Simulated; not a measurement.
# NaCl (Fm-3m): dielectric-dependent hybrid calculation from a Python script

Wanted for NaCl (Fm-3m): a dielectric-dependent hybrid calculation.

Program: an electronic-structure code, driven from Python. The levels of theory stand in the script. These are calculated values, not measurements.

**1. The structure**

The structure is cubic, space group Fm-3m (No. 225). The conventional cell has a = 5.620 Å, b = 5.620 Å, c = 5.620 Å, α = 90.00°, β = 90.00°, γ = 90.00°. Na (site symmetry m-3m) is surrounded by 6 Cl at 2.81 Å. Cl (site symmetry m-3m) has 6 Na at 2.81 Å as nearest neighbours.

Input file nacl.extxyz:

```xyz
2
Lattice="0.0 2.81 2.81 2.81 0.0 2.81 2.81 2.81 0.0" Properties=species:S:1:pos:R:3 pbc="T T T"
Na    0.00000000    0.00000000    0.00000000
Cl    2.81000000    2.81000000    2.81000000
```

**2. The code**

Contents of ddh_nacl.py:

```python
import warnings

import dft as az
import numpy as np

config = {
    "filling": "fixed",
}


def count_gap(report):
    # lowest empty less highest filled band, counting bands; zero where they overlap
    return max(report.get("gap_by_band_count_ev") or 0.0, 0.0)

warnings.simplefilter("ignore", az.DeckWarning)

system = az.Crystal.from_extxyz("nacl.extxyz")

job = (
    system.calculation()
    .kpoints(4, center="monkhorst-pack")
    .scf(lower_state_search="light", self_checks="low")
    .basis(47 * az.Ry)
    .occupations(config["filling"])
    .band_table()
)
semilocal = job.functional("pbe").run().report
hybrid = job.functional(exchange="pbe", correlation="pbe", exact_fraction="inverse_dielectric").run().report
alpha = hybrid["hybrid"]["exact_exchange_fraction"]
print(f"fraction of exact exchange {alpha:.4f}, so eps_inf = {1 / alpha:.2f} on this mesh")
print(f"gap by band count: {count_gap(semilocal):.3f} eV semilocal, {count_gap(hybrid):.3f} eV hybrid")
```

**3. The input behind the calls**

The engine receives this input (first run):

```yaml
crystal:
  lattice:
    - [0.0, 2.81, 2.81]
    - [2.81, 0.0, 2.81]
    - [2.81, 2.81, 0.0]
  atoms:
    - { symbol: Na, position: [0.0, 0.0, 0.0] }
    - { symbol: Cl, position: [0.5, 0.5, 0.5] }
basis:
  ecutwfc: 639.467576780718
kpoints:
  mp_grid:
    grid: [4, 4, 4]
    shift: [0.5, 0.5, 0.5]
hamiltonian:
  xc: pbe
scf:
  self_checks: low
  lower_state_search: light
  occupations:
    method: fixed
output:
  eigenvalues: true
```

**4. Launch**

The run is started by

```sh
$ python ddh_nacl.py
```

Output:

```text
fraction of exact exchange 0.3979, so eps_inf = 2.51 on this mesh
gap by band count: 5.691 eV semilocal, 9.087 eV hybrid
```

Run time: 31 s. Hardware: 1 thread of Arm Neoverse V1, shared host; peak memory 0.99 GiB.

**5. Inputs of later runs**

The engine's inputs for the other runs:

Run 2, against run 1:

```diff
@@ -16 +16,5 @@
-  xc: pbe
+  xc:
+    exchange: pbe
+    correlation: pbe
+    exx:
+      coeff: inverse_dielectric
```

**6. Run by run**

From the records of these 2 runs:

| run | functional | hamiltonian.xc.exchange | hamiltonian.xc.correlation | energy (eV/atom) | gap on the mesh (eV) | SCF cycles | CPU time (s) |
| --- | --- | --- | --- | --- | --- | --- | --- |
| 1 | pbe | not set | not set | -1284.7750 | 5.69 | 7 | 0.77 |
| 2 | not set | pbe | pbe | -1285.8270 | 9.09 | 11 | 28 |

Totals under unlike functionals or potentials can't be compared directly.

**7. What came out**

```
       quantity                                                          value
  runs compared                                                              2
gap on the mesh  5.69 (pbe) to 9.09 eV (the functional composed in the script)
```

In words: The fraction is 0.3979, one over a dielectric constant of 2.51 on this mesh. It opens the gap from 5.691 to 9.087 eV, by 3.40 eV. Caveats:
- These settings explore the input space; cutoff and mesh may be short of convergence.
- Energy and stress would still move on a finer k-point mesh.
- The mesh has less symmetry than the crystal, which the program warned of.
- The starting cell is as deposited in a crystallographic database.
- Gaps and levels are Kohn-Sham values on a finite set of k-points.
- The dielectric constant and the gaps are those of a coarse mesh.
